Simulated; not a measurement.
# C₂H₇BOS: single points with varied inputs

How do the results and run time of C₂H₇BOS respond when the settings are drawn wide?

Method: the settings change from run to run; program: unnamed code, Gaussian basis.

### 1 The molecule

The structure was relaxed beforehand with PBE0-D4 in a triple-zeta def2 set.

SMILES `CCB(O)S`, 12 atoms, charge 0, spin multiplicity 1.

Atoms are counted from 1 here; the program's logs count them from 0.

Bond lengths: C1–C2 1.524 Å, C1–H6 1.092 Å, C1–H7 1.093 Å, C1–H8 1.092 Å, C2–B3 1.570 Å, C2–H9 1.098 Å, C2–H10 1.098 Å, B3–O4 1.359 Å, B3–S5 1.829 Å, O4–H11 0.960 Å, S5–H12 1.341 Å. Angles: C2–C1–H6 111.2°, C2–C1–H7 111.5°, C2–C1–H8 111.2°, H6–C1–H7 107.9°, H6–C1–H8 107.0°, H7–C1–H8 107.9°, C1–C2–B3 115.1°, C1–C2–H9 110.3°, C1–C2–H10 110.3°, B3–C2–H9 108.1°, B3–C2–H10 108.1°, H9–C2–H10 104.4°, C2–B3–O4 119.4°, C2–B3–S5 122.3°, O4–B3–S5 118.3°, B3–O4–H11 115.2°, B3–S5–H12 96.6°.

Coordinates:

```mol
C2H7BOS
  3D, bonds by distance, orders not assigned

 12 11  0  0  0  0  0  0  0  0999 V2000
   -0.9495   -0.4417    1.2669 C   0  0
    0.0936    0.4035    0.5461 C   0  0
    0.4108   -0.0411   -0.9257 B   0  0
   -0.2343   -1.1149   -1.4515 O   0  0
    1.6272    0.8384   -1.9708 S   0  0
   -1.9049   -0.4263    0.7384 H   0  0
   -1.1232   -0.0816    2.2836 H   0  0
   -0.6373   -1.4861    1.3303 H   0  0
   -0.2176    1.4558    0.5249 H   0  0
    1.0351    0.4087    1.1103 H   0  0
    0.0060   -1.3334   -2.3553 H   0  0
    1.9709    1.7638   -1.0632 H   0  0
  1  2  8  0
  2  3  8  0
  3  4  8  0
  3  5  8  0
  1  6  8  0
  1  7  8  0
  1  8  8  0
  2  9  8  0
  2 10  8  0
  4 11  8  0
  5 12  8  0
M  END
```

### 2 PBEsol/aug-pcseg-2

Set apart from the defaults: multiplicity 3, restricted open-shell orbitals, atoms shaken by 0.15 Å, D3(BJ) dispersion.

Input file in.yaml:

```yaml
crystal:
  periodic: [false, false, false]
  atoms:
    - {symbol: C, position_ang: [-1.110012, -0.535694, 1.055684]}
    - {symbol: C, position_ang: [0.103658, 0.264478, 0.613116]}
    - {symbol: B, position_ang: [0.308049, -0.144880, -0.764548]}
    - {symbol: O, position_ang: [0.248956, -1.054575, -1.369600]}
    - {symbol: S, position_ang: [1.372836, 0.853426, -2.037416]}
    - {symbol: H, position_ang: [-2.025086, -0.355115, 0.807039]}
    - {symbol: H, position_ang: [-0.887568, -0.130535, 2.157381]}
    - {symbol: H, position_ang: [-1.090824, -1.493236, 1.311473]}
    - {symbol: H, position_ang: [0.129008, 1.460699, 0.637662]}
    - {symbol: H, position_ang: [1.206139, 0.268322, 1.198410]}
    - {symbol: H, position_ang: [0.084308, -1.081344, -2.548349]}
    - {symbol: H, position_ang: [1.894450, 1.967150, -1.063823]}
basis:
  gaussian: {orbitals: aug-pcseg-2}
magnetization: {spin_polarized: false, initial_magnetization: 2}
hamiltonian: {xc: {name: PBEsol}, dispersion: d3bj}
```

Launch:

```sh
> dft run in.yaml --threads 4 --pin off --events-out ev --progress --plain --max-ram 10444MiB
```

Standard output:

```text
Functional definition: PBEsol
  name "PBEsol"
  cite "Perdew et al., Phys. Rev. Lett. 100, 136406 (2008) doi:10.1103/PhysRevLett.100.136406"
  cite "Perdew, Burke & Ernzerhof, Phys. Rev. Lett. 77, 3865 (1996) doi:10.1103/PhysRevLett.77.3865"
  parent pbesol
  exchange = pbesol_x
  correlation = pbesol_c
1556 factors; their error is unknown
mean field evaluation 1: about -15660.9651 eV, gradient 1.1e2 eV
mean field evaluation 2: about -15169.4652 eV, gradient 3.3e2 eV
mean field evaluation 4: about -15665.6801 eV, gradient 9.4e1 eV
mean field evaluation 8: about -15693.5785 eV, gradient 6.4e0 eV
mean field evaluation 16: about -15693.7796 eV, gradient 2.7e-2 eV
mean field evaluation 32: about -15446.9336 eV, gradient 3.2e2 eV
mean field evaluation 64: about -15693.1273 eV, gradient 6.6e0 eV
mean field evaluation 96: about -15652.5214 eV, gradient 8.8e1 eV
mean field -15693.72079204 eV, -576.7336015215 hartree, gradient 2.6e-5 eV, S^2 2.000000; 6 other end points of the search recorded, 0 dependent functions left out
reference -15693.72088760 eV, -576.7336050333 hartree; 25, 23 occupied and 370, 372 virtual orbitals, 1556 factors
Total energy: -15693.81880630 eV, -576.7372034790 hartree
```

Wall time 52 s (4 threads of Arm Neoverse V1, shared host); peak memory 2.3 GiB.

### 3 RPBE/def2-TZVPP

This run has high accuracy.

Input file in.yaml:

```yaml
crystal:
  periodic: [false, false, false]
  atoms:
    - {symbol: C, position_ang: [-0.949501, -0.441709, 1.266850]}
    - {symbol: C, position_ang: [0.093623, 0.403479, 0.546131]}
    - {symbol: B, position_ang: [0.410794, -0.041070, -0.925680]}
    - {symbol: O, position_ang: [-0.234286, -1.114868, -1.451515]}
    - {symbol: S, position_ang: [1.627219, 0.838350, -1.970788]}
    - {symbol: H, position_ang: [-1.904938, -0.426288, 0.738430]}
    - {symbol: H, position_ang: [-1.123220, -0.081577, 2.283597]}
    - {symbol: H, position_ang: [-0.637302, -1.486120, 1.330340]}
    - {symbol: H, position_ang: [-0.217603, 1.455767, 0.524861]}
    - {symbol: H, position_ang: [1.035102, 0.408679, 1.110341]}
    - {symbol: H, position_ang: [0.006012, -1.333424, -2.355258]}
    - {symbol: H, position_ang: [1.970901, 1.763778, -1.063210]}
basis:
  gaussian: {orbitals: def2-TZVPP}
hamiltonian: {xc: {name: RPBE}}
accuracy: high
```

The command is unchanged.

Standard output:

```text
Functional definition: RPBE
  name "RPBE"
  cite "Hammer, Hansen & Nørskov, Phys. Rev. B 59, 7413 (1999) doi:10.1103/PhysRevB.59.7413"
  cite "Perdew, Burke & Ernzerhof, Phys. Rev. Lett. 77, 3865 (1996) doi:10.1103/PhysRevLett.77.3865"
  parameter kappa = 0.804
  parameter beta = 0.06672455060314922
  exchange = rpbe_x(kappa = kappa, mu = beta*pi^2/3)
  correlation = pbe_c(beta = beta)
4713 factors; integrals over basis functions are off by at most 3.2e-8 eV
mean field evaluation 1: about -15734.5693 eV, gradient 8.7e1 eV
mean field evaluation 2: about -15673.8450 eV, gradient 1.8e2 eV
mean field evaluation 4: about -15750.0981 eV, gradient 2.0e1 eV
mean field evaluation 8: about -15750.9052 eV, gradient 5.0e-1 eV
mean field evaluation 16: about -15750.9059 eV, gradient 3.9e-5 eV
mean field -15750.90591806 eV, -578.8351161413 hartree, gradient 5.1e-8 eV, S^2 0.000000; 0 other end points of the search recorded, 0 dependent functions left out
reference -15750.90592217 eV, -578.8351162922 hartree; 24, 24 occupied and 240, 240 virtual orbitals, 4713 factors
Total energy: -15750.90592217 eV, -578.8351162922 hartree
```

It took 16 s on 4 threads of Arm Neoverse V1, shared host; peak memory 1.9 GiB.

### 4 B97/6-31G*

Set apart from the defaults: atoms shaken by 0.03 Å, density fitting with cc-pVTZ-jkfit.

Input file in.yaml:

```yaml
crystal:
  periodic: [false, false, false]
  atoms:
    - {symbol: C, position_ang: [-0.983960, -0.459513, 1.226019]}
    - {symbol: C, position_ang: [0.141973, 0.418231, 0.530232]}
    - {symbol: B, position_ang: [0.417595, -0.076749, -0.902686]}
    - {symbol: O, position_ang: [-0.275612, -1.124663, -1.481006]}
    - {symbol: S, position_ang: [1.648030, 0.868699, -2.000799]}
    - {symbol: H, position_ang: [-1.856666, -0.396742, 0.763411]}
    - {symbol: H, position_ang: [-1.131403, -0.088645, 2.338317]}
    - {symbol: H, position_ang: [-0.652683, -1.468034, 1.317462]}
    - {symbol: H, position_ang: [-0.207342, 1.449078, 0.550777]}
    - {symbol: H, position_ang: [1.012252, 0.437909, 1.116068]}
    - {symbol: H, position_ang: [-0.010241, -1.338653, -2.337539]}
    - {symbol: H, position_ang: [1.942340, 1.772791, -1.061669]}
basis:
  gaussian: {orbitals: "6-31G*", fitting: {mean_field: cc-pVTZ-jkfit}}
hamiltonian: {xc: {name: B97}}
```

The command is unchanged.

Standard output:

```text
Functional definition: B97
  name "B97"
  cite "Becke, J. Chem. Phys. 107, 8554 (1997) doi:10.1063/1.475007"
  parameter cx = 0.1943
  parameter cx0 = 0.8094
  parameter cx1 = 0.5073
  parameter cx2 = 0.7481
  parameter css0 = 0.1737
  parameter css1 = 2.3487
  parameter css2 = -2.4868
  parameter cos0 = 0.9454
  parameter cos1 = 0.7471
  parameter cos2 = -4.5961
  exchange = spin_sum(e_x_unif_s*poly(b97_u_x, cx0, cx1, cx2)) + cx*exact_x
  correlation = spin_sum(e_c_pw_same_spin*poly(b97_u_same, css0, css1, css2))
      + integral(e_c_pw_opposite_spin*poly(b97_u_opposite, cos0, cos1, cos2))
647 factors; integrals over basis functions are off by at most 1.6e-1 eV
mean field evaluation 1: about -15737.7581 eV, gradient 6.0e1 eV
mean field evaluation 2: about -15731.1262 eV, gradient 8.3e1 eV
mean field evaluation 4: about -15745.1334 eV, gradient 2.6e0 eV
mean field evaluation 8: about -15745.1503 eV, gradient 5.1e-2 eV
mean field -15745.15031037 eV, -578.6236014600 hartree, gradient 4.4e-5 eV, S^2 0.000000; 0 other end points of the search recorded, 0 dependent functions left out
reference -15745.15032892 eV, -578.6236021416 hartree; 24, 24 occupied and 69, 69 virtual orbitals, 647 factors
Total energy: -15745.15032892 eV, -578.6236021416 hartree
```

It took 1.8 s on 4 threads of Arm Neoverse V1, shared host.

### 5 wB97M-V/6-31++G**

Set apart from the defaults: atoms shaken by 0.03 Å, the search for lower states set to off.

Input file in.yaml:

```yaml
crystal:
  periodic: [false, false, false]
  atoms:
    - {symbol: C, position_ang: [-0.924768, -0.486875, 1.284792]}
    - {symbol: C, position_ang: [0.047819, 0.445407, 0.584619]}
    - {symbol: B, position_ang: [0.424099, -0.070859, -0.933500]}
    - {symbol: O, position_ang: [-0.250709, -1.064100, -1.425086]}
    - {symbol: S, position_ang: [1.630884, 0.818510, -1.942433]}
    - {symbol: H, position_ang: [-1.941274, -0.411509, 0.733934]}
    - {symbol: H, position_ang: [-1.104412, -0.071551, 2.291086]}
    - {symbol: H, position_ang: [-0.606192, -1.483640, 1.319398]}
    - {symbol: H, position_ang: [-0.198581, 1.428120, 0.521632]}
    - {symbol: H, position_ang: [1.078585, 0.455486, 1.071041]}
    - {symbol: H, position_ang: [-0.026120, -1.316770, -2.343058]}
    - {symbol: H, position_ang: [1.929835, 1.763761, -1.071925]}
basis:
  gaussian: {orbitals: "6-31++G**"}
hamiltonian: {xc: {name: wB97M-V}}
scf: {lower_state_search: off}
output: {forces: true}
```

The command is unchanged.

Standard output:

```text
Functional definition: wB97M-V
  name "wB97M-V"
  cite "Mardirossian & Head-Gordon, J. Chem. Phys. 144, 214110 (2016) doi:10.1063/1.4952647"
  cite "Becke, J. Chem. Phys. 107, 8554 (1997) doi:10.1063/1.475007"
  cite "Vydrov & Van Voorhis, J. Chem. Phys. 133, 244103 (2010) doi:10.1063/1.3521275"
  # Of w^i u^j: cxij and so on, Table III.
  parameter omega = 0.3/bohr
  parameter cx = 0.15
  parameter cx01 = 1.007
  parameter cx10 = 0.259
  parameter css00 = 0.443
  parameter css04 = -1.437
  parameter css10 = -4.535
  parameter css20 = -3.390
  parameter css43 = 4.278
  parameter cos00 = 1.000
  parameter cos10 = 1.358
  parameter cos20 = 2.924
  parameter cos21 = -8.812
  parameter cos60 = -1.390
  parameter cos61 = 9.142
  parameter b = 6.0
  parameter c = 0.01
  gx(w, u) = 1 - cx + cx01*u + cx10*w
  gss(w, u) = css00 + css04*u^4 + css10*w + css20*w^2 + css43*w^4*u^3
  gos(w, u) = cos00 + cos10*w + (cos20 + cos21*u)*w^2 + (cos60 + cos61*u)*w^6
  exchange = spin_sum(e_x_unif_sr(omega)*gx(b97_w, b97_u_x)) + cx*exact_x_sr(omega) + exact_x_lr(omega)
  correlation = spin_sum(e_c_pw_mod_same_spin*gss(b97_w, b97_u_same))
      + integral(e_c_pw_mod_opposite_spin*gos(b97_w_opposite, b97_u_opposite)) + vv10(b, c)
these checks for a lower state are left out or cut short: stability, starts, cluster_reference, orbital_swaps, neighbouring_geometries, increment
1261 factors; integrals over basis functions are off by at most 1.1e-3 eV
361 factors; integrals over basis functions are off by at most 1.6e-5 eV
mean field evaluation 1: about -15737.5223 eV, gradient 6.2e1 eV
mean field evaluation 2: about -15739.0378 eV, gradient 5.9e1 eV
mean field evaluation 4: about -15745.8221 eV, gradient 2.6e0 eV
mean field evaluation 8: about -15745.9657 eV, gradient 1.8e-1 eV
mean field evaluation 16: about -15745.9658 eV, gradient 9.9e-5 eV
mean field -15745.96581445 eV, -578.6535706821 hartree, gradient 3.4e-6 eV, S^2 0.000000; 0 other end points of the search recorded, 0 dependent functions left out
the calculation of the forces begins
reference -15745.96591741 eV, -578.6535744657 hartree; 24, 24 occupied and 117, 117 virtual orbitals, 1261 factors
Total energy: -15745.96591741 eV, -578.6535744657 hartree
Atom 0 at    -0.924768    -0.486875     1.284792 Å, force    -2.407103     2.913620    -0.376742 eV/Å
Atom 1 at     0.047819     0.445407     0.584619 Å, force     3.366468    -3.959203    -1.361778 eV/Å
Atom 2 at     0.424099    -0.070859    -0.933500 Å, force     0.380516     2.959954     2.724611 eV/Å
Atom 3 at    -0.250709    -1.064100    -1.425086 Å, force    -1.251346    -2.779844    -2.003178 eV/Å
Atom 4 at     1.630884     0.818510    -1.942433 Å, force     0.441146    -0.175082    -0.937191 eV/Å
Atom 5 at    -1.941274    -0.411509     0.733934 Å, force     1.484480    -0.428042     0.847949 eV/Å
Atom 6 at    -1.104412    -0.071551     2.291086 Å, force    -0.052103    -0.541656    -0.053207 eV/Å
Atom 7 at    -0.606192    -1.483640     1.319398 Å, force     0.480717    -1.557246     0.078630 eV/Å
Atom 8 at    -0.198581     1.428120     0.521632 Å, force    -1.285457     3.156340     0.026959 eV/Å
Atom 9 at     1.078585     0.455486     1.071041 Å, force    -1.077811    -0.086460    -0.060740 eV/Å
Atom 10 at    -0.026120    -1.316770    -2.343058 Å, force    -0.222612     0.082234     0.645988 eV/Å
Atom 11 at     1.929835     1.763761    -1.071925 Å, force     0.143105     0.415385     0.468699 eV/Å
Dipole moment:     0.026961     0.006179    -0.041237 e Å
Checks for a lower state left out: stability, starts, cluster_reference, orbital_swaps, neighbouring_geometries, increment
```

Run time: 6 s. Hardware: 4 threads of Arm Neoverse V1, shared host; peak memory 0.37 GiB.

Largest force 5.372 eV/Å, dipole 0.24 D.

### 6 RPA/cc-pVTZ

Input file in.yaml:

```yaml
crystal:
  periodic: [false, false, false]
  atoms:
    - {symbol: C, position_ang: [-0.949501, -0.441709, 1.266850]}
    - {symbol: C, position_ang: [0.093623, 0.403479, 0.546131]}
    - {symbol: B, position_ang: [0.410794, -0.041070, -0.925680]}
    - {symbol: O, position_ang: [-0.234286, -1.114868, -1.451515]}
    - {symbol: S, position_ang: [1.627219, 0.838350, -1.970788]}
    - {symbol: H, position_ang: [-1.904938, -0.426288, 0.738430]}
    - {symbol: H, position_ang: [-1.123220, -0.081577, 2.283597]}
    - {symbol: H, position_ang: [-0.637302, -1.486120, 1.330340]}
    - {symbol: H, position_ang: [-0.217603, 1.455767, 0.524861]}
    - {symbol: H, position_ang: [1.035102, 0.408679, 1.110341]}
    - {symbol: H, position_ang: [0.006012, -1.333424, -2.355258]}
    - {symbol: H, position_ang: [1.970901, 1.763778, -1.063210]}
basis:
  gaussian: {orbitals: cc-pVTZ}
hamiltonian: {xc: {name: HF}}
correlation: {method: rpa}
```

Launched as before.

Standard output:

```text
Functional definition: HF
  name "HF"
  cite "Fock, Z. Phys. 61, 126 (1930) doi:10.1007/BF01340294"
  parent pbe
  exchange = exact_x
  correlation = 0
1439 factors; integrals over basis functions are off by at most 1.0e-3 eV
mean field evaluation 1: about -15698.3790 eV, gradient 4.3e1 eV
mean field evaluation 2: about -15698.6229 eV, gradient 4.3e1 eV
mean field evaluation 4: about -15702.8047 eV, gradient 4.4e0 eV
mean field evaluation 8: about -15702.8776 eV, gradient 3.0e-1 eV
mean field -15702.87811812 eV, -577.0701270478 hartree, gradient 2.7e-6 eV, S^2 0.000000; 0 other end points of the search recorded, 0 dependent functions left out
9 core orbitals not correlated: weight in the atoms' cores, before any rotation towards them, 1.000 or more for the frozen orbitals, at most 0.000 for the correlated occupied ones
reference -15702.87811812 eV, -577.0701270478 hartree; 15, 15 occupied and 228, 228 virtual orbitals, 1439 factors
Total energy: -15731.48974127 eV, -578.1215848050 hartree
```

Wall time 3.8 s (4 threads of Arm Neoverse V1, shared host); peak memory 0.61 GiB.

### 7 PBEsol/def2-mTZVP

Set apart from the defaults: density fitting with def2-universal-jkfit, finite nuclei, D3(BJ) with three-body dispersion, relativity set to scalar.

in.yaml, as its differences from that of step 6:

```diff
@@ -16,4 +16,3 @@
 basis:
-  gaussian: {orbitals: cc-pVTZ}
-hamiltonian: {xc: {name: HF}}
-correlation: {method: rpa}
+  gaussian: {orbitals: def2-mTZVP, fitting: {mean_field: def2-universal-jkfit}, nuclear_model: gaussian}
+hamiltonian: {xc: {name: PBEsol}, dispersion: d3bjatm, pseudopotentials: {relativity: scalar}}
```

The command is unchanged.

Standard output:

```text
Functional definition: PBEsol
  name "PBEsol"
  cite "Perdew et al., Phys. Rev. Lett. 100, 136406 (2008) doi:10.1103/PhysRevLett.100.136406"
  cite "Perdew, Burke & Ernzerhof, Phys. Rev. Lett. 77, 3865 (1996) doi:10.1103/PhysRevLett.77.3865"
  parent pbesol
  exchange = pbesol_x
  correlation = pbesol_c
556 factors; integrals over basis functions are off by at most 8.8e-1 eV
mean field evaluation 1: about -15714.6064 eV, gradient 8.8e1 eV
mean field evaluation 2: about -15655.9573 eV, gradient 1.8e2 eV
mean field evaluation 4: about -15730.4068 eV, gradient 2.1e1 eV
mean field evaluation 8: about -15731.2208 eV, gradient 1.1e-1 eV
mean field evaluation 16: about -15731.2255 eV, gradient 4.4e-5 eV
mean field -15731.22552642 eV, -578.1118750881 hartree, gradient 4.4e-5 eV, S^2 0.000000; 0 other end points of the search recorded, 0 dependent functions left out
reference -15731.22556995 eV, -578.1118766880 hartree; 24, 24 occupied and 100, 100 virtual orbitals, 556 factors
Total energy: -15731.32206939 eV, -578.1154229770 hartree
Relativity: scalar
```

Run time: 1 s. Hardware: 4 threads of Arm Neoverse V1, shared host.

### 8 wB97/def2-TZVP

Options: coordinates scaled by 0.96.

Input file in.yaml:

```yaml
crystal:
  periodic: [false, false, false]
  atoms:
    - {symbol: C, position_ang: [-0.911521, -0.424040, 1.216176]}
    - {symbol: C, position_ang: [0.089878, 0.387340, 0.524286]}
    - {symbol: B, position_ang: [0.394362, -0.039427, -0.888653]}
    - {symbol: O, position_ang: [-0.224915, -1.070273, -1.393455]}
    - {symbol: S, position_ang: [1.562130, 0.804816, -1.891956]}
    - {symbol: H, position_ang: [-1.828741, -0.409236, 0.708892]}
    - {symbol: H, position_ang: [-1.078291, -0.078314, 2.192253]}
    - {symbol: H, position_ang: [-0.611810, -1.426675, 1.277126]}
    - {symbol: H, position_ang: [-0.208899, 1.397537, 0.503867]}
    - {symbol: H, position_ang: [0.993698, 0.392331, 1.065928]}
    - {symbol: H, position_ang: [0.005771, -1.280087, -2.261047]}
    - {symbol: H, position_ang: [1.892065, 1.693227, -1.020682]}
basis:
  gaussian: {orbitals: def2-TZVP}
hamiltonian: {xc: {name: wB97}}
```

Launched as before.

Standard output:

```text
Functional definition: wB97
  name "wB97"
  cite "Chai & Head-Gordon, J. Chem. Phys. 128, 084106 (2008) doi:10.1063/1.2834918"
  cite "Becke, J. Chem. Phys. 107, 8554 (1997) doi:10.1063/1.475007"
  parameter omega = 0.4/bohr
  parameter cx1 = 1.13116
  parameter cx2 = -2.74915
  parameter cx3 = 12.0900
  parameter cx4 = -5.71642
  parameter css1 = -2.55352
  parameter css2 = 11.8926
  parameter css3 = -26.9452
  parameter css4 = 17.0927
  parameter cos1 = 3.99051
  parameter cos2 = -17.0066
  parameter cos3 = 1.07292
  parameter cos4 = 8.88211
  # The coefficients of nought are those of the uniform gas.
  exchange = spin_sum(e_x_unif_sr(omega)*poly(b97_u_x, 1, cx1, cx2, cx3, cx4)) + exact_x_lr(omega)
  correlation = spin_sum(e_c_pw_same_spin*poly(b97_u_same, 1, css1, css2, css3, css4))
      + integral(e_c_pw_opposite_spin*poly(b97_u_opposite, 1, cos1, cos2, cos3, cos4))
1249 factors; their error is unknown
433 factors; integrals over basis functions are off by at most 1.6e-5 eV
mean field evaluation 1: about -15743.6974 eV, gradient 5.8e1 eV
mean field evaluation 2: about -15745.5693 eV, gradient 5.2e1 eV
mean field evaluation 4: about -15750.1578 eV, gradient 2.3e0 eV
mean field evaluation 8: about -15750.1751 eV, gradient 1.5e-1 eV
mean field evaluation 16: about -15750.1423 eV, gradient 2.3e-4 eV
mean field -15750.14227585 eV, -578.8070528078 hartree, gradient 5.3e-5 eV, S^2 0.000000; 0 other end points of the search recorded, 0 dependent functions left out
reference -15750.14226525 eV, -578.8070524182 hartree; 24, 24 occupied and 179, 179 virtual orbitals, 1249 factors
Total energy: -15750.14226525 eV, -578.8070524182 hartree
```

It took 5.5 s on 4 threads of Arm Neoverse V1, shared host; peak memory 0.4 GiB.

(Part 1 of 2 ends here.)
